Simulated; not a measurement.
# GeCO (triplet): one geometry, many settings

What do other methods and options give for GeCO (triplet) at this geometry, and how long do they take?

The runs use an electronic-structure code, Gaussian basis; the settings change from run to run.

13 further runs of the same task are left out: 5 that didn't finish, 8 set aside as unsound or not needed. Runs told in other sessions of the task aren't counted.

### Step 1. The geometry

The geometry is a PBE0/def2-TZVP stationary point (not a proven minimum) of the parent state, kept for this charge and spin. No spin-orbit coupling is included. The filled d shell of Ge may be among the frozen orbitals whatever the setting's name suggests.

3 atoms, charge 0, spin multiplicity 3.

Atoms are counted from 1 here; the program's logs count them from 0.

Bond lengths: Ge1–C2 1.922 Å, C2–O3 1.153 Å. Angles: Ge1–C2–O3 180.0°.

Geometry (Å):

```xyz
3
CGeO
Ge    0.0000    0.0000    1.6654
C     0.0000    0.0000   -0.2562
O     0.0000    0.0000   -1.4091
```

### Step 2. MRCISD+Q(relaxed)(2,4)/STO-3G

Contents of in.yaml:

```yaml
crystal:
  periodic: [false, false, false]
  atoms:
    - {symbol: Ge, position_ang: [0.000000, 0.000000, 1.665367]}
    - {symbol: C, position_ang: [0.000000, 0.000000, -0.256233]}
    - {symbol: O, position_ang: [0.000000, 0.000000, -1.409133]}
basis:
  gaussian: {orbitals: STO-3G}
magnetization: {spin_polarized: false, initial_magnetization: 2}
correlation: {method: fic_mrcisd_q_relaxed, electrons: valence, active_space: {window: {electrons: 2, orbitals: 4}, states: [{multiplicity: 3, weights: [1, 1, 0.5, 1]}]}}
```

Run with:

```sh
dft run in.yaml --threads 1 --pin off --events-out ev --progress --plain --max-ram 2393MiB
```

The log of the run (excerpt; [...] marks lines left out):

```text
Functional definition: HF
  name "HF"
  cite "Fock, Z. Phys. 61, 126 (1930) doi:10.1007/BF01340294"
  parent pbe
[...]
385 factors; integrals over basis functions are off by at most 5.3e-8 eV
[...]
mean field -58855.48692459 eV, -2162.8992507969 hartree, gradient 2.4e-6 eV, S^2 2.000000; 2 other end points of the search recorded, 0 dependent functions left out
reference -58855.48692459 eV, -2162.8992507969 hartree; 24, 22 occupied and 4, 6 virtual orbitals, 385 factors
state -58855.69986092 eV, -2162.9070760626 hartree
state -58852.80087861 eV, -2162.8005404276 hartree
state -58852.80087861 eV, -2162.8005404276 hartree
state -58852.72889901 eV, -2162.7978952261 hartree
contracted CI cycle   1: correlation 0.00000000 eV, 0.0000000000 hartree, residual 1.47e1 eV
contracted CI cycle   2: correlation -3.68128862 eV, -0.1352848614 hartree, residual 3.30e0 eV
contracted CI cycle   3: correlation -4.01700208 eV, -0.1476221035 hartree, residual 1.64e0 eV
contracted CI cycle   4: correlation -4.07767524 eV, -0.1498518013 hartree, residual 5.30e-1 eV
contracted CI cycle   5: correlation -4.08530543 eV, -0.1501322054 hartree, residual 2.04e-1 eV
contracted CI cycle   6: correlation -4.08630116 eV, -0.1501687980 hartree, residual 8.27e-2 eV
contracted CI cycle   7: correlation -4.08648442 eV, -0.1501755324 hartree, residual 3.21e-2 eV
[...]
contracted CI cycle   9: correlation -3.59165373 eV, -0.1319908401 hartree, residual 4.36e-3 eV
contracted CI cycle  10: correlation -3.59165407 eV, -0.1319908527 hartree, residual 1.37e-3 eV
state -58852.80087861 eV, -2162.8005404276 hartree; corrected -58856.73697637 eV, -2162.9451893525 hartree
state -58852.80087861 eV, -2162.8005404276 hartree; corrected -58856.73697637 eV, -2162.9451893525 hartree
contracted CI cycle   1: correlation 0.00000000 eV, 0.0000000000 hartree, residual 1.37e1 eV
contracted CI cycle   2: correlation -3.29344745 eV, -0.1210319614 hartree, residual 3.12e0 eV
contracted CI cycle   3: correlation -3.56627877 eV, -0.1310583277 hartree, residual 1.16e0 eV
contracted CI cycle   4: correlation -3.60196300 eV, -0.1323696986 hartree, residual 3.98e-1 eV
contracted CI cycle   5: correlation -3.60587807 eV, -0.1325135749 hartree, residual 1.65e-1 eV
contracted CI cycle   6: correlation -3.60655090 eV, -0.1325383011 hartree, residual 6.65e-2 eV
contracted CI cycle   7: correlation -3.60666995 eV, -0.1325426758 hartree, residual 2.14e-2 eV
contracted CI cycle   8: correlation -3.60668151 eV, -0.1325431007 hartree, residual 8.98e-3 eV
contracted CI cycle   9: correlation -3.60668302 eV, -0.1325431562 hartree, residual 4.67e-3 eV
contracted CI cycle  10: correlation -3.60668341 eV, -0.1325431706 hartree, residual 1.41e-3 eV
state -58852.72889901 eV, -2162.7978952261 hartree; corrected -58856.68518667 eV, -2162.9432861162 hartree
an earlier search ended where averaged states of different weights were degenerate, so these states were given the mean of their weights and the orbitals were optimised with it
Total energy: -58857.70939042 eV, -2162.9809249097 hartree
```

Wall time 1.5 s (1 thread of Arm Neoverse V1, shared host).

From the report: 8 determinants; active occupations (of the averaged states) 0.63, 0.63, 0.37, 0.37.

### Step 3. CCSD on UHF/cc-pVDZ

Contents of in.yaml:

```yaml
crystal:
  periodic: [false, false, false]
  atoms:
    - {symbol: Ge, position_ang: [0.000000, 0.000000, 1.665367]}
    - {symbol: C, position_ang: [0.000000, 0.000000, -0.256233]}
    - {symbol: O, position_ang: [0.000000, 0.000000, -1.409133]}
basis:
  gaussian: {orbitals: cc-pVDZ}
magnetization: {spin_polarized: true, initial_magnetization: 2}
correlation: {method: ccsd, electrons: outside_noble_gas}
```

The command is unchanged.

The log of the run (excerpt; [...] marks lines left out):

```text
Functional definition: HF
  name "HF"
  cite "Fock, Z. Phys. 61, 126 (1930) doi:10.1007/BF01340294"
  parent pbe
[...]
591 factors; integrals over basis functions are off by at most 1.3e-3 eV
[...]
mean field -59539.69474121 eV, -2188.0434242847 hartree, gradient 3.2e-6 eV, S^2 2.043636; 1 other end points of the search recorded, 0 dependent functions left out
determinant -59539.69474121 eV, -2188.0434242847 hartree, with singles and doubles -59549.71498542 eV, -2188.4116614675 hartree
determinant -59536.62643930 eV, -2187.9306662695 hartree, with singles and doubles -59546.27196599 eV, -2188.2851328374 hartree
16 core orbitals not correlated: weight in the atoms' cores, before any rotation towards them, 0.998 or more for the frozen orbitals, at most 0.001 for the correlated occupied ones
reference -59539.69474121 eV, -2188.0434242847 hartree; 8, 6 occupied and 31, 33 virtual orbitals, 591 factors
second order -9.57233006 eV of doubles, -0.00000000 eV of singles
cycle   1  -10.02059316 eV  change   -3.5e-4 eV  update   9.8e-4
[...]
cycle   7  -10.02090456 eV  change   -2.9e-6 eV  update   2.4e-6
Total energy: -59549.71564577 eV, -2188.4116857350 hartree
```

It took 4.1 s on 1 thread of Arm Neoverse V1, shared host.

From the report: ⟨S²⟩ of the determinant 2.044 (pure triplet: 2.00); correlation -10.0209 eV; T1 0.024; largest double amplitude 0.07.

### Step 4. CCSD/cc-pVDZ

Edit in.yaml of step 3 so:

```diff
@@ -9,2 +9,4 @@
 magnetization: {spin_polarized: true, initial_magnetization: 2}
+hamiltonian: {xc: {name: PBE}}
 correlation: {method: ccsd, electrons: outside_noble_gas}
+output: {forces: true}
```

The command is unchanged.

The log of the run (excerpt; [...] marks lines left out):

```text
Functional definition: PBE
  name "PBE"
  cite "Perdew, Burke & Ernzerhof, Phys. Rev. Lett. 77, 3865 (1996) doi:10.1103/PhysRevLett.77.3865"
  parent pbe
[...]
591 factors; integrals over basis functions are off by at most 1.3e-3 eV
[...]
mean field -59588.26610863 eV, -2189.8283891146 hartree, gradient 2.4e-6 eV, S^2 2.003406; 0 other end points of the search recorded, 0 dependent functions left out
16 core orbitals not correlated: weight in the atoms' cores, before any rotation towards them, 0.998 or more for the frozen orbitals, at most 0.001 for the correlated occupied ones
reference -59538.63104308 eV, -2188.0043340997 hartree; 8, 6 occupied and 31, 33 virtual orbitals, 591 factors
second order -10.47724050 eV of doubles, -0.58621776 eV of singles
cycle   1  -10.11209040 eV  change    9.1e-1 eV  update   1.3e-1
[...]
cycle  13  -10.71310283 eV  change   -2.3e-6 eV  update   1.2e-6
[...]
Total energy: -59549.34414591 eV, -2188.3980333671 hartree
Atom 0 at     0.000000     0.000000     1.665367 Å, force    -0.000000    -0.000000     0.935589 eV/Å
Atom 1 at     0.000000     0.000000    -0.256233 Å, force     0.000000     0.000000    -0.770529 eV/Å
Atom 2 at     0.000000     0.000000    -1.409133 Å, force     0.000000    -0.000000    -0.165060 eV/Å
Dipole moment:    -0.000000    -0.000000    -0.057558 e Å
```

Run time: 8 s. Hardware: 1 thread of Arm Neoverse V1, shared host.

From the report: ⟨S²⟩ of the determinant 2.003 (pure triplet: 2.00); correlation -10.7131 eV; T1 0.023; largest double amplitude 0.07. The orbitals are Kohn-Sham ones, so correlation energy and T1 don't compare with those on Hartree-Fock orbitals.

### Step 5. FCI/STO-3G

Contents of in.yaml:

```yaml
crystal:
  periodic: [false, false, false]
  atoms:
    - {symbol: Ge, position_ang: [0.000000, 0.000000, 1.665367]}
    - {symbol: C, position_ang: [0.000000, 0.000000, -0.256233]}
    - {symbol: O, position_ang: [0.000000, 0.000000, -1.409133]}
basis:
  gaussian: {orbitals: STO-3G}
magnetization: {spin_polarized: false, initial_magnetization: 2}
correlation: {method: fci, electrons: outside_noble_gas}
output: {forces: true}
```

The command is unchanged.

The log of the run (excerpt; [...] marks lines left out):

```text
Functional definition: HF
  name "HF"
  cite "Fock, Z. Phys. 61, 126 (1930) doi:10.1007/BF01340294"
  parent pbe
[...]
385 factors; integrals over basis functions are off by at most 5.3e-8 eV
[...]
mean field -58855.48692459 eV, -2162.8992507969 hartree, gradient 2.4e-6 eV, S^2 2.000000; 2 other end points of the search recorded, 0 dependent functions left out
[...]
16 core orbitals not correlated, not the lowest: weight in the atoms' cores, before any rotation towards them, 0.907 or more for the frozen orbitals, at most 0.053 for the correlated occupied ones
reference -58855.48692459 eV, -2162.8992507969 hartree; 8, 6 occupied and 4, 6 virtual orbitals, 385 factors
state -58860.27162697 eV, -2163.0750853663 hartree
[...]
Total energy: -58860.27162697 eV, -2163.0750853663 hartree
Atom 0 at     0.000000     0.000000     1.665367 Å, force     0.000000    -0.000000    -2.501192 eV/Å
Atom 1 at     0.000000     0.000000    -0.256233 Å, force    -0.000000    -0.000000    10.504962 eV/Å
Atom 2 at     0.000000     0.000000    -1.409133 Å, force     0.000000     0.000000    -8.003770 eV/Å
Dipole moment:     0.000000    -0.000000    -0.251715 e Å
```

Wall time 2.5 s (1 thread of Arm Neoverse V1, shared host).

From the report: 156,168 determinants, symmetry A2.

### Step 6. BCCD(T) on UHF/cc-pVDZ

Contents of in.yaml:

```yaml
crystal:
  periodic: [false, false, false]
  atoms:
    - {symbol: Ge, position_ang: [0.000000, 0.000000, 1.665367]}
    - {symbol: C, position_ang: [0.000000, 0.000000, -0.256233]}
    - {symbol: O, position_ang: [0.000000, 0.000000, -1.409133]}
basis:
  gaussian: {orbitals: cc-pVDZ}
magnetization: {spin_polarized: true, initial_magnetization: 2}
correlation: {method: bccd_t, electrons: outside_noble_gas, diis_vectors: 1}
```

Same command.

The log of the run (excerpt; [...] marks lines left out):

```text
Functional definition: HF
  name "HF"
  cite "Fock, Z. Phys. 61, 126 (1930) doi:10.1007/BF01340294"
  parent pbe
[...]
591 factors; integrals over basis functions are off by at most 1.3e-3 eV
[...]
mean field -59539.69474121 eV, -2188.0434242847 hartree, gradient 3.2e-6 eV, S^2 2.043636; 1 other end points of the search recorded, 0 dependent functions left out
determinant -59539.69474121 eV, -2188.0434242847 hartree, with singles and doubles -59549.71498542 eV, -2188.4116614675 hartree
determinant -59536.62643930 eV, -2187.9306662695 hartree, with singles and doubles -59546.27196599 eV, -2188.2851328374 hartree
16 core orbitals not correlated: weight in the atoms' cores, before any rotation towards them, 0.998 or more for the frozen orbitals, at most 0.001 for the correlated occupied ones
reference -59539.69474121 eV, -2188.0434242847 hartree; 8, 6 occupied and 31, 33 virtual orbitals, 591 factors
second order -9.57233006 eV of doubles, -0.00000000 eV of singles
cycle   1  -9.97150184 eV  change    4.9e-2 eV  update   2.0e-2
[...]
cycle  15  -9.97607854 eV  change   -6.9e-6 eV  update   1.1e-5
perturbative correction -0.47211283 eV, -0.0173498265 hartree
Total energy: -59550.14293258 eV, -2188.4273882356 hartree
```

Run time: 4.9 s. Hardware: 1 thread of Arm Neoverse V1, shared host.

From the report: ⟨S²⟩ of the determinant 2.044 (pure triplet: 2.00); correlation -10.4482 eV; largest double amplitude 0.07.

### Step 7. CASSCF(2,4)/cc-pVDZ

Edit in.yaml of step 6 so:

```diff
@@ -8,3 +8,3 @@
   gaussian: {orbitals: cc-pVDZ}
-magnetization: {spin_polarized: true, initial_magnetization: 2}
-correlation: {method: bccd_t, electrons: outside_noble_gas, diis_vectors: 1}
+magnetization: {spin_polarized: false, initial_magnetization: 2}
+correlation: {active_space: {window: {electrons: 2, orbitals: 4}}}
```

Same command.

The log of the run:

```text
Functional definition: HF
  name "HF"
  cite "Fock, Z. Phys. 61, 126 (1930) doi:10.1007/BF01340294"
  parent pbe
  exchange = exact_x
  correlation = 0
591 factors; integrals over basis functions are off by at most 1.3e-3 eV
mean field evaluation 1: about -59537.5131 eV, gradient 2.5e1 eV
mean field evaluation 2: about -59537.5618 eV, gradient 2.5e1 eV
mean field evaluation 4: about -59539.4633 eV, gradient 2.7e0 eV
mean field evaluation 8: about -59539.5185 eV, gradient 5.7e-1 eV
mean field -59539.52069963 eV, -2188.0370283749 hartree, gradient 9.3e-6 eV, S^2 2.000000; 0 other end points of the search recorded, 0 dependent functions left out
reference -59539.52069963 eV, -2188.0370283749 hartree; 24, 22 occupied and 31, 33 virtual orbitals, 591 factors
state -59539.72134512 eV, -2188.0444019607 hartree
Total energy: -59539.72134512 eV, -2188.0444019607 hartree
```

It took 1.9 s on 1 thread of Arm Neoverse V1, shared host.

From the report: 16 determinants; active occupations 0.98, 0.98, 0.02, 0.02.

### Step 8. NEVPT2(2,9)/cc-pVDZ

Edit in.yaml of step 7 so:

```diff
@@ -9,2 +9,2 @@
 magnetization: {spin_polarized: false, initial_magnetization: 2}
-correlation: {active_space: {window: {electrons: 2, orbitals: 4}}}
+correlation: {method: sc_nevpt2, electrons: outside_noble_gas, active_space: {window: {electrons: 2, orbitals: 9}}}
```

Launched as before.

The log of the run:

```text
Functional definition: HF
  name "HF"
  cite "Fock, Z. Phys. 61, 126 (1930) doi:10.1007/BF01340294"
  parent pbe
  exchange = exact_x
  correlation = 0
591 factors; integrals over basis functions are off by at most 1.3e-3 eV
mean field evaluation 1: about -59537.5131 eV, gradient 2.5e1 eV
mean field evaluation 2: about -59537.5618 eV, gradient 2.5e1 eV
mean field evaluation 4: about -59539.4633 eV, gradient 2.7e0 eV
mean field evaluation 8: about -59539.5185 eV, gradient 5.7e-1 eV
mean field -59539.52069963 eV, -2188.0370283749 hartree, gradient 9.3e-6 eV, S^2 2.000000; 0 other end points of the search recorded, 0 dependent functions left out
reference -59539.52069963 eV, -2188.0370283749 hartree; 24, 22 occupied and 31, 33 virtual orbitals, 591 factors
state -59539.79013281 eV, -2188.0469298614 hartree
state -59539.79013281 eV, -2188.0469298614 hartree; corrected -59549.23158801 eV, -2188.3938969405 hartree
WARN: 1 active orbitals are nearly empty or full. The corrections depend on them more than the energy does, and are more stable in an active space without them
Total energy: -59549.23158801 eV, -2188.3938969405 hartree
```

Run time: 8 s. Hardware: 1 thread of Arm Neoverse V1, shared host.

From the report: 22 determinants; active occupations 0.98, 0.98, 0.02, 0.02, 0.00, 0.00, 0.00, 0.00, 0.00. The report marks this result as in doubt.

### Step 9. CISD/cc-pVDZ

Edit in.yaml of step 8 so:

```diff
@@ -9,2 +9,3 @@
 magnetization: {spin_polarized: false, initial_magnetization: 2}
-correlation: {method: sc_nevpt2, electrons: outside_noble_gas, active_space: {window: {electrons: 2, orbitals: 9}}}
+hamiltonian: {pseudopotentials: {relativity: scalar}}
+correlation: {active_space: {ras: {orbitals: [6, 2, 31], electrons: 14, max_holes: 2, max_particles: 2}, fixed_orbitals: true}}
```

Same command.

The log of the run:

```text
Functional definition: HF
  name "HF"
  cite "Fock, Z. Phys. 61, 126 (1930) doi:10.1007/BF01340294"
  parent pbe
  exchange = exact_x
  correlation = 0
591 factors; integrals over basis functions are off by at most 1.3e-3 eV
mean field evaluation 1: about -60005.0111 eV, gradient 2.6e1 eV
mean field evaluation 2: about -60005.0592 eV, gradient 2.5e1 eV
mean field evaluation 4: about -60006.9727 eV, gradient 2.8e0 eV
mean field evaluation 8: about -60007.0286 eV, gradient 5.8e-1 eV
mean field -60007.03086430 eV, -2205.2177100366 hartree, gradient 9.1e-6 eV, S^2 2.000000; 0 other end points of the search recorded, 0 dependent functions left out
reference -60007.03086430 eV, -2205.2177100366 hartree; 24, 22 occupied and 31, 33 virtual orbitals, 591 factors
state -60016.21010467 eV, -2205.5550408983 hartree
Total energy: -60016.21010467 eV, -2205.5550408983 hartree
Relativity: scalar
```

Run time: 8 s. Hardware: 1 thread of Arm Neoverse V1, shared host.

From the report: 76,354 determinants.

### Step 10. BCCD(T)/def2-SVP

Contents of in.yaml:

```yaml
crystal:
  periodic: [false, false, false]
  atoms:
    - {symbol: Ge, position_ang: [0.000000, 0.000000, 1.665367]}
    - {symbol: C, position_ang: [0.000000, 0.000000, -0.256233]}
    - {symbol: O, position_ang: [0.000000, 0.000000, -1.409133]}
basis:
  gaussian: {orbitals: def2-SVP}
magnetization: {spin_polarized: false, initial_magnetization: 2}
hamiltonian: {xc: {name: PBE}}
correlation: {method: bccd_t, electrons: outside_noble_gas}
output: {forces: true}
```

The command is unchanged.

The log of the run (excerpt; [...] marks lines left out):

```text
Functional definition: PBE
  name "PBE"
  cite "Perdew, Burke & Ernzerhof, Phys. Rev. Lett. 77, 3865 (1996) doi:10.1103/PhysRevLett.77.3865"
  parent pbe
[...]
588 factors; integrals over basis functions are off by at most 1.4e-3 eV
[...]
mean field -59579.40857601 eV, -2189.5028807947 hartree, gradient 1.2e-6 eV, S^2 2.000000; 0 other end points of the search recorded, 0 dependent functions left out
[...]
16 core orbitals not correlated: weight in the atoms' cores, before any rotation towards them, 0.998 or more for the frozen orbitals, at most 0.001 for the correlated occupied ones
reference -59529.42103774 eV, -2187.6658726460 hartree; 8, 6 occupied and 36, 38 virtual orbitals, 588 factors
second order -10.52354210 eV of doubles, -0.63621971 eV of singles
cycle   1  -10.18387033 eV  change    9.4e-1 eV  update   1.5e-1
[...]
cycle  14  -10.81316134 eV  change    1.7e-6 eV  update   1.4e-6
perturbative correction -0.47718719 eV, -0.0175363059 hartree
[...]
Total energy: -59540.71138627 eV, -2188.0807853017 hartree
Atom 0 at     0.000000     0.000000     1.665367 Å, force    -0.000000    -0.000000     0.757007 eV/Å
Atom 1 at     0.000000     0.000000    -0.256233 Å, force     0.000000     0.000000    -0.111711 eV/Å
Atom 2 at     0.000000     0.000000    -1.409133 Å, force     0.000000     0.000000    -0.645296 eV/Å
Dipole moment:    -0.000000    -0.000000    -0.051022 e Å
```

Run time: 14 s. Hardware: 1 thread of Arm Neoverse V1, shared host; peak memory 0.27 GiB.

From the report: correlation -11.2903 eV; largest double amplitude 0.07.

### Step 11. The runs in one table

Where basis and cores are those of an earlier UCCSDT(Q)/cc-pVDZ run (-59550.2137 eV), and the records show the same count of frozen orbitals and kind of state, the miss against it is given; a blank cell means that this couldn't be shown. † marks a result that the program doubts.

| level | correlated | functions | energy (eV) | from UCCSDT(Q) (meV) | time |
| --- | --- | --- | --- | --- | --- |
| MRCISD+Q(relaxed)(2,4)/STO-3G (mean of several states) | valence | 28 | -58857.7094 |  | 1.5 s |
| CCSD on UHF/cc-pVDZ | outside noble gas | 55 | -59549.7156 | 498.0 | 4.1 s |
| CCSD/cc-pVDZ (on PBE orbitals) | outside noble gas | 55 | -59549.3441 | 869.5 | 8 s |
| FCI/STO-3G | outside noble gas | 28 | -58860.2716 |  | 2.5 s |
| BCCD(T) on UHF/cc-pVDZ | outside noble gas | 55 | -59550.1429 | 70.7 | 4.9 s |
| CASSCF(2,4)/cc-pVDZ |  | 55 | -59539.7213 | 10492.3 | 1.9 s |
| NEVPT2(2,9)/cc-pVDZ † | outside noble gas | 55 | -59549.2316 | 982.1 | 8 s |
| CISD/cc-pVDZ (relativity set) | outside noble gas | 55 | -60016.2101 |  | 8 s |
| BCCD(T)/def2-SVP (on PBE orbitals) | outside noble gas | 60 | -59540.7114 |  | 14 s |

### Step 12. What came out

```
quantity                                                          value
    runs                                                              9
quickest  MRCISD+Q(relaxed)(2,4)/STO-3G (mean of several states), 1.5 s
 slowest                       BCCD(T)/def2-SVP (on PBE orbitals), 14 s
```

In words: BCCD(T)/def2-SVP (on PBE orbitals) took 9 times as long as MRCISD+Q(relaxed)(2,4)/STO-3G (mean of several states); the jobs differ in more than the method. Among the correlated runs with a miss given, it spans +71 to +982 meV. Hartree-Fock, CASSCF and CASCI lack dynamic correlation by design. Cores frozen from Kohn-Sham orbitals shift the total energy.
